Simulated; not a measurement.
# InAs: the cost of one run

Computed with an electronic-structure code (DFT PBE, scalar-relativistic, plane waves, PAW, unless a step's input says otherwise).

## (1) The structure to begin with

Symmetry: P6_3mc, No. 186, hexagonal system. Conventional cell: a = 4.311 Å, b = 4.311 Å, c = 7.089 Å, α = 90.00°, β = 90.00°, γ = 120.00°. In (site symmetry 3m) has 4 As at 2.64 to 2.65 Å as nearest neighbours. As (site symmetry 3m) is surrounded by 4 In at 2.64 to 2.65 Å.

Structure file:

```
CELL_PARAMETERS angstrom
-6.46710 3.73378 7.08879
6.46710 -3.73378 7.08879
6.46710 11.20134 -7.08878
ATOMIC_POSITIONS crystal
In 0.41696 0.08363 0.00000
In 0.91696 0.58363 0.00000
In 0.75029 0.91696 0.16667
In 0.25029 0.41696 0.16667
In 0.08363 0.75029 0.33333
In 0.58363 0.25029 0.33333
In 0.41696 0.58363 0.50000
In 0.91696 0.08363 0.50000
In 0.75029 0.41696 0.66667
In 0.25029 0.91696 0.66667
In 0.08363 0.25029 0.83333
In 0.58363 0.75029 0.83333
In 0.83363 0.16696 0.00000
In 0.33363 0.66696 0.00000
In 0.16696 0.00029 0.16667
In 0.66696 0.50029 0.16667
In 0.50029 0.83363 0.33333
In 0.00029 0.33363 0.33333
In 0.83363 0.66696 0.50000
In 0.33363 0.16696 0.50000
In 0.16696 0.50029 0.66667
In 0.66696 0.00029 0.66667
In 0.50029 0.33363 0.83333
In 0.00029 0.83363 0.83333
As 0.60412 0.27079 0.00000
As 0.10412 0.77079 0.00000
As 0.93746 0.10412 0.16667
As 0.43746 0.60412 0.16667
As 0.27079 0.93746 0.33333
As 0.77079 0.43746 0.33333
As 0.60412 0.77079 0.50000
As 0.10412 0.27079 0.50000
As 0.93746 0.60412 0.66667
As 0.43746 0.10412 0.66667
As 0.27079 0.43746 0.83333
As 0.77079 0.93746 0.83333
As 0.02079 0.35412 0.00000
As 0.52079 0.85412 0.00000
As 0.35412 0.18746 0.16667
As 0.85412 0.68746 0.16667
As 0.68746 0.02079 0.33333
As 0.18746 0.52079 0.33333
As 0.02079 0.85412 0.50000
As 0.52079 0.35412 0.50000
As 0.35412 0.68746 0.66667
As 0.85412 0.18746 0.66667
As 0.68746 0.52079 0.83333
As 0.18746 0.02079 0.83333
```

The runs take a perfect supercell of 48 atoms; the defect goes to fractional position (0.833, 0.250, 0.333).

## (2) The perfect supercell

Contents of input.yaml:

```yaml
crystal:
  lattice:
    - [-6.4671, 3.733782, 7.088786]
    - [6.4671, -3.733782, 7.088786]
    - [6.4671, 11.201345, -7.088785]
  atoms:
    - { symbol: In, position: [0.416961, 0.083627, 0.0] }
    - { symbol: In, position: [0.916961, 0.583627, 0.0] }
    - { symbol: In, position: [0.750294, 0.91696, 0.166667] }
    - { symbol: In, position: [0.250294, 0.41696, 0.166667] }
    - { symbol: In, position: [0.083628, 0.750294, 0.333333] }
    - { symbol: In, position: [0.583628, 0.250294, 0.333333] }
    - { symbol: In, position: [0.416961, 0.583627, 0.5] }
    - { symbol: In, position: [0.916961, 0.083627, 0.5] }
    - { symbol: In, position: [0.750294, 0.41696, 0.666667] }
    - { symbol: In, position: [0.250294, 0.91696, 0.666667] }
    - { symbol: In, position: [0.083628, 0.250294, 0.833333] }
    - { symbol: In, position: [0.583628, 0.750294, 0.833333] }
    - { symbol: In, position: [0.833627, 0.166961, 0.0] }
    - { symbol: In, position: [0.333627, 0.666961, 0.0] }
    - { symbol: In, position: [0.16696, 0.000294, 0.166667] }
    - { symbol: In, position: [0.66696, 0.500294, 0.166667] }
    - { symbol: In, position: [0.500294, 0.833628, 0.333333] }
    - { symbol: In, position: [0.000294, 0.333628, 0.333333] }
    - { symbol: In, position: [0.833627, 0.666961, 0.5] }
    - { symbol: In, position: [0.333627, 0.166961, 0.5] }
    - { symbol: In, position: [0.16696, 0.500294, 0.666667] }
    - { symbol: In, position: [0.66696, 0.000294, 0.666667] }
    - { symbol: In, position: [0.500294, 0.333628, 0.833333] }
    - { symbol: In, position: [0.000294, 0.833628, 0.833333] }
    - { symbol: As, position: [0.604123, 0.270789, 0.0] }
    - { symbol: As, position: [0.104123, 0.770789, 0.0] }
    - { symbol: As, position: [0.937456, 0.104122, 0.166667] }
    - { symbol: As, position: [0.437456, 0.604122, 0.166667] }
    - { symbol: As, position: [0.27079, 0.937456, 0.333333] }
    - { symbol: As, position: [0.77079, 0.437456, 0.333333] }
    - { symbol: As, position: [0.604123, 0.770789, 0.5] }
    - { symbol: As, position: [0.104123, 0.270789, 0.5] }
    - { symbol: As, position: [0.937456, 0.604122, 0.666667] }
    - { symbol: As, position: [0.437456, 0.104122, 0.666667] }
    - { symbol: As, position: [0.27079, 0.437456, 0.833333] }
    - { symbol: As, position: [0.77079, 0.937456, 0.833333] }
    - { symbol: As, position: [0.020789, 0.354123, 0.0] }
    - { symbol: As, position: [0.520789, 0.854123, 0.0] }
    - { symbol: As, position: [0.354122, 0.187456, 0.166667] }
    - { symbol: As, position: [0.854122, 0.687456, 0.166667] }
    - { symbol: As, position: [0.687456, 0.02079, 0.333333] }
    - { symbol: As, position: [0.187456, 0.52079, 0.333333] }
    - { symbol: As, position: [0.020789, 0.854123, 0.5] }
    - { symbol: As, position: [0.520789, 0.354123, 0.5] }
    - { symbol: As, position: [0.354122, 0.687456, 0.666667] }
    - { symbol: As, position: [0.854122, 0.187456, 0.666667] }
    - { symbol: As, position: [0.687456, 0.52079, 0.833333] }
    - { symbol: As, position: [0.187456, 0.02079, 0.833333] }
basis:
  ecutwfc: 420
  fft_grid_basis: typed
kpoints:
  mp_grid: { grid: [1, 1, 1] }
hamiltonian:
  xc: pbe
  pseudopotentials: { kind: paw }
scf:
  occupations: { method: gaussian, width: 0.05 }
output:
  forces: true
  stress: false
  eigenvalues: true
  bader: false
  write_density: true
  volumetric_format: npy
```

Launch:

```sh
$ dft run input.yaml --threads 8 --pin off --max-ram 16384MiB --backend cpu --events-out ev --progress --plain --runs-dir out
```

Q: Estimate wall time and peak memory on 8 threads of Arm Neoverse N1, shared host.

About 15 s, with a peak of 1.8 GiB.
